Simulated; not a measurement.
# AlFH4O4Si: a spread of methods and bases, part 2 of 2

Gaussian basis; the settings change from run to run. The steps go on from the part before.

### Step 7. B2PLYP/def2-SVP

This run has coordinates scaled by 1.05, the search for lower states set to light.

File in.yaml:

```yaml
crystal:
  periodic: [false, false, false]
  atoms:
    - {symbol: O, position_ang: [-1.489403, 0.616163, -1.164069]}
    - {symbol: Si, position_ang: [-0.811709, 0.072893, 0.320950]}
    - {symbol: O, position_ang: [-0.600162, 1.354637, 1.434864]}
    - {symbol: O, position_ang: [-1.827208, -1.012520, 1.164414]}
    - {symbol: O, position_ang: [0.647163, -0.670017, -0.129283]}
    - {symbol: Al, position_ang: [2.327808, -0.614844, -0.642005]}
    - {symbol: F, position_ang: [3.124356, 0.918701, -0.686203]}
    - {symbol: H, position_ang: [-2.415543, 1.006766, -1.117853]}
    - {symbol: H, position_ang: [-0.166309, 2.191932, 1.085426]}
    - {symbol: H, position_ang: [-1.872262, -1.954400, 0.816443]}
    - {symbol: H, position_ang: [3.151940, -1.969372, -1.060950]}
basis:
  gaussian: {orbitals: def2-SVP}
hamiltonian: {xc: {name: B2PLYP}}
scf: {lower_state_search: light}
output: {forces: true}
```

Command:

```bash
$ dft run in.yaml --threads 2 --pin off --events-out ev --progress --plain --max-ram 32768MiB --backend cpu
```

Output (excerpt; [...] marks lines left out):

```text
Functional definition: B2PLYP
  name "B2PLYP"
  cite "Grimme, J. Chem. Phys. 124, 034108 (2006) doi:10.1063/1.2148954"
  cite "Becke, Phys. Rev. A 38, 3098 (1988) doi:10.1103/PhysRevA.38.3098"
  cite "Lee, Yang & Parr, Phys. Rev. B 37, 785 (1988) doi:10.1103/PhysRevB.37.785"
[...]
1169 factors; integrals over basis functions are off by at most 1.4e-3 eV
[...]
mean field -25414.51296933 eV, -933.9661250472 hartree, gradient 1.4e-6 eV, S^2 0.000000; 0 other end points of the search recorded, 0 dependent functions left out
15 core orbitals not correlated: weight in the atoms' cores, before any rotation towards them, 1.000 or more for the frozen orbitals, at most 0.000 for the correlated occupied ones
reference -25414.51314696 eV, -933.9661315751 hartree; 21, 21 occupied and 90, 90 virtual orbitals, 1169 factors
second order -35.96930453 eV of doubles, -0.00000000 eV of singles
[...]
Atom 1 at    -0.811709     0.072893     0.320950 Å, force    -0.056283     0.046593    -0.058956 eV/Å
Atom 2 at    -0.600162     1.354637     1.434864 Å, force     0.540896     0.194625    -1.623564 eV/Å
Atom 3 at    -1.827208    -1.012520     1.164414 Å, force     0.899271    -0.545718    -1.379852 eV/Å
Atom 4 at     0.647163    -0.670017    -0.129283 Å, force     0.052209     0.773506    -0.020248 eV/Å
Atom 5 at     2.327808    -0.614844    -0.642005 Å, force    -0.334773     0.626623     0.191299 eV/Å
Atom 6 at     3.124356     0.918701    -0.686203 Å, force    -0.811481    -1.553838     0.049562 eV/Å
Atom 7 at    -2.415543     1.006766    -1.117853 Å, force     1.802524    -0.800215     0.121532 eV/Å
Atom 8 at    -0.166309     2.191932     1.085426 Å, force    -0.830948    -1.738223     0.485555 eV/Å
Atom 9 at    -1.872262    -1.954400     0.816443 Å, force     0.251954     1.903663     0.523980 eV/Å
Atom 10 at     3.151940    -1.969372    -1.060950 Å, force    -0.570509     0.928598     0.287527 eV/Å
Dipole moment:    -0.137424    -0.175157    -0.266396 e Å
```

Wall time 8 s (2 threads of AMD EPYC 7R13, shared host); peak memory 0.37 GiB.

Largest force 1.990 eV/Å, dipole 1.67 D.

### Step 8. r2SCANh/def2-SVP

Options: multiplicity 3, restricted open-shell orbitals, atoms shaken by 0.15 Å.

File in.yaml:

```yaml
crystal:
  periodic: [false, false, false]
  atoms:
    - {symbol: O, position_ang: [-1.259792, 0.338960, -1.055779]}
    - {symbol: Si, position_ang: [-0.753954, -0.015178, 0.387176]}
    - {symbol: O, position_ang: [-0.607126, 1.570886, 1.424001]}
    - {symbol: O, position_ang: [-1.615101, -0.981255, 1.136943]}
    - {symbol: O, position_ang: [0.521568, -0.602432, -0.213555]}
    - {symbol: Al, position_ang: [2.309651, -0.547441, -0.523011]}
    - {symbol: F, position_ang: [2.620767, 0.657583, -0.576324]}
    - {symbol: H, position_ang: [-2.294580, 1.071430, -1.020523]}
    - {symbol: H, position_ang: [-0.164127, 2.333997, 1.145994]}
    - {symbol: H, position_ang: [-1.676702, -1.515388, 0.855363]}
    - {symbol: H, position_ang: [2.954277, -1.851915, -1.108654]}
basis:
  gaussian: {orbitals: def2-SVP}
magnetization: {spin_polarized: false, initial_magnetization: 2}
hamiltonian: {xc: {name: r2SCANh}}
```

The command is unchanged.

Output (excerpt; [...] marks lines left out):

```text
Functional definition: r2SCANh
  name "r2SCANh"
  cite "Bursch, Neugebauer, Ehlert & Grimme, J. Chem. Phys. 156, 134105 (2022) doi:10.1063/5.0086040"
  cite "Furness, Kaplan, Ning, Perdew & Sun, J. Phys. Chem. Lett. 11, 8208 (2020) doi:10.1021/acs.jpclett.0c02405"
  cite "Furness, Kaplan, Ning, Perdew & Sun, J. Phys. Chem. Lett. 11, 9248 (2020) doi:10.1021/acs.jpclett.0c03077"
  parent r2scan
[...]
1170 factors; integrals over basis functions are off by at most 8.7e-4 eV
[...]
mean field -25408.94929174 eV, -933.7616636672 hartree, gradient 2.2e-5 eV, S^2 2.000000; 7 other end points of the search recorded, 0 dependent functions left out
reference -25408.94930807 eV, -933.7616642670 hartree; 37, 35 occupied and 89, 91 virtual orbitals, 1170 factors
Total energy: -25408.94930807 eV, -933.7616642670 hartree
```

It took 23 s on 2 threads of AMD EPYC 7R13, shared host; peak memory 0.58 GiB.

### Step 9. r2SCAN50/def2-SVP

Set apart from the defaults: D3(BJ) dispersion, the search for lower states set to full.

File in.yaml:

```yaml
crystal:
  periodic: [false, false, false]
  atoms:
    - {symbol: O, position_ang: [-1.418480, 0.586822, -1.108637]}
    - {symbol: Si, position_ang: [-0.773056, 0.069422, 0.305666]}
    - {symbol: O, position_ang: [-0.571583, 1.290131, 1.366537]}
    - {symbol: O, position_ang: [-1.740198, -0.964305, 1.108965]}
    - {symbol: O, position_ang: [0.616346, -0.638111, -0.123127]}
    - {symbol: Al, position_ang: [2.216960, -0.585566, -0.611433]}
    - {symbol: F, position_ang: [2.975577, 0.874953, -0.653527]}
    - {symbol: H, position_ang: [-2.300517, 0.958825, -1.064622]}
    - {symbol: H, position_ang: [-0.158390, 2.087554, 1.033739]}
    - {symbol: H, position_ang: [-1.783106, -1.861333, 0.777565]}
    - {symbol: H, position_ang: [3.001848, -1.875592, -1.010428]}
basis:
  gaussian: {orbitals: def2-SVP}
hamiltonian: {xc: {name: r2SCAN50}, dispersion: d3bj}
scf: {lower_state_search: full}
output: {forces: true}
```

Launched as before.

Output (excerpt; [...] marks lines left out):

```text
Warning: the engine holds no damping parameters fitted to this dispersion correction and functional, so the run takes those fitted to r2scan50 beside the three-body term, which d3bj leaves out (hamiltonian.dispersion, under Limitations)
Functional definition: r2SCAN50
  name "r2SCAN50"
  cite "Bursch, Neugebauer, Ehlert & Grimme, J. Chem. Phys. 156, 134105 (2022) doi:10.1063/5.0086040"
  cite "Furness, Kaplan, Ning, Perdew & Sun, J. Phys. Chem. Lett. 11, 8208 (2020) doi:10.1021/acs.jpclett.0c02405"
  cite "Furness, Kaplan, Ning, Perdew & Sun, J. Phys. Chem. Lett. 11, 9248 (2020) doi:10.1021/acs.jpclett.0c03077"
  parent r2scan
[...]
1172 factors; integrals over basis functions are off by at most 8.2e-4 eV
[...]
mean field -25430.43434133 eV, -934.5512246763 hartree, gradient 1.6e-5 eV, S^2 0.000000; 0 other end points of the search recorded, 0 dependent functions left out
[...]
reference -25430.43434926 eV, -934.5512249680 hartree; 36, 36 occupied and 90, 90 virtual orbitals, 1172 factors
[...]
Atom 0 at    -1.418480     0.586822    -1.108637 Å, force    -0.453575     0.209914     0.072760 eV/Å
Atom 1 at    -0.773056     0.069422     0.305666 Å, force    -0.185142    -0.022262     0.129727 eV/Å
Atom 2 at    -0.571583     1.290131     1.366537 Å, force     0.255215     0.448453    -0.262914 eV/Å
Atom 3 at    -1.740198    -0.964305     1.108965 Å, force    -0.050495    -0.470501    -0.237527 eV/Å
Atom 4 at     0.616346    -0.638111    -0.123127 Å, force     0.163971     0.016031    -0.011275 eV/Å
Atom 5 at     2.216960    -0.585566    -0.611433 Å, force     0.114039    -0.260823    -0.059749 eV/Å
Atom 6 at     2.975577     0.874953    -0.653527 Å, force    -0.014790     0.046740     0.012075 eV/Å
Atom 7 at    -2.300517     0.958825    -1.064622 Å, force     0.409365    -0.171113    -0.039060 eV/Å
Atom 8 at    -0.158390     2.087554     1.033739 Å, force    -0.187459    -0.357851     0.188057 eV/Å
Atom 9 at    -1.783106    -1.861333     0.777565 Å, force     0.022701     0.413011     0.171244 eV/Å
Atom 10 at     3.001848    -1.875592    -1.010428 Å, force    -0.073829     0.148403     0.036661 eV/Å
Dipole moment:    -0.138570    -0.157271    -0.274905 e Å
```

It took 4.9 s on 2 threads of AMD EPYC 7R13, shared host; peak memory 0.34 GiB.

Largest force 0.579 eV/Å, dipole 1.66 D.

### Step 10. r2SCAN/aug-pcseg-2

This run has a grid of angular degree 11.

in.yaml, as its differences from that of step 9:

```diff
@@ -15,5 +15,3 @@
 basis:
-  gaussian: {orbitals: def2-SVP}
-hamiltonian: {xc: {name: r2SCAN50}, dispersion: d3bj}
-scf: {lower_state_search: full}
-output: {forces: true}
+  gaussian: {orbitals: aug-pcseg-2, final_grid: {core_spheres: 5, valence_spheres: 4, degree: 11}}
+hamiltonian: {xc: {name: r2SCAN}}
```

Command:

```bash
$ dft run in.yaml --threads 2 --pin off --events-out ev --progress --plain --max-ram 32768MiB --backend cuda --devices 0, --max-vram 18GiB
```

Output:

```text
Functional definition: r2SCAN
  name "r2SCAN"
  cite "Furness, Kaplan, Ning, Perdew & Sun, J. Phys. Chem. Lett. 11, 8208 (2020) doi:10.1021/acs.jpclett.0c02405"
  cite "Furness, Kaplan, Ning, Perdew & Sun, J. Phys. Chem. Lett. 11, 9248 (2020) doi:10.1021/acs.jpclett.0c03077"
  parent r2scan
  parameter k0 = 0.174
  parameter k1 = 0.065
  parameter a1 = 4.9479
  exchange = r2scan_x(k0 = k0, k1 = k1, a1 = a1)
  correlation = r2scan_c
1869 factors; their error is unknown
mean field evaluation 1: about -25432.3878 eV, gradient 1.2e2 eV
mean field evaluation 2: about -25372.5690 eV, gradient 2.1e2 eV
mean field evaluation 4: about -25453.2326 eV, gradient 1.9e1 eV
mean field evaluation 8: about -25453.8210 eV, gradient 1.4e-1 eV
mean field evaluation 16: about -25453.8056 eV, gradient 4.5e-2 eV
mean field -25453.80558336 eV, -935.4101019795 hartree, gradient 3.0e-5 eV, S^2 0.000000; 0 other end points of the search recorded, 0 dependent functions left out
reference -25453.80561372 eV, -935.4101030951 hartree; 36, 36 occupied and 386, 386 virtual orbitals, 1869 factors
Total energy: -25453.80561372 eV, -935.4101030951 hartree
```

Wall time 7 s (1 × H100 (card shared with other runs) with 2 threads of AMD EPYC 7R13, shared host); peak host memory 0.9 GiB.

### Step 11. All runs side by side

| level | charge | multiplicity | geometry | functions | energy (eV) | time |
| --- | --- | --- | --- | --- | --- | --- |
| wB97X-V/6-31++G** | 0 | 1 | relaxed, point charge | 165 | -25447.392 | 14 s |
| wB97/x2c-TZVPPall | 0 | 3 | shaken | 295 | -25486.461 | 12 s |
| PBE-QIDH/aug-pcseg-2 | 0 | 1 | relaxed, point charge | 422 | -25436.082 | 7 s |
| RPA/pcseg-2 | 0 | 1 | relaxed | 274 | -25429.133 | 12 s |
| wB97M-V/def2-TZVP | -1 | 2 | scaled | 253 | -25452.139 | 53 s |
| B2PLYP/def2-SVP | 0 | 1 | scaled | 126 | -25424.225 | 8 s |
| r2SCANh/def2-SVP | 0 | 3 | shaken | 126 | -25408.949 | 23 s |
| r2SCAN50/def2-SVP | 0 | 1 | relaxed | 126 | -25430.522 | 4.9 s |
| r2SCAN/aug-pcseg-2 | 0 | 1 | relaxed | 422 | -25453.806 | 7 s |

### Step 12. What came out

The summary covers parts 1 to 2.

```
                                         quantity                     value
                                             runs                         9
                                         quickest  r2SCAN50/def2-SVP, 4.9 s
                                          slowest   wB97M-V/def2-TZVP, 53 s
spread of total energies, same state and geometry                   24.7 eV
```

In words: wB97M-V/def2-TZVP took 11 times as long as r2SCAN50/def2-SVP. The jobs differ in tasks and options as well as level. Total energies at one charge and spin differ by 25 eV between levels, so only differences within one level mean anything. At the PBE0-D4/def2-TZVP geometry and in the same state, the sound runs without point charges leave forces up to 0.58 eV/Å (r2SCAN50/def2-SVP), against 2.0 eV/Å where the atoms were moved.
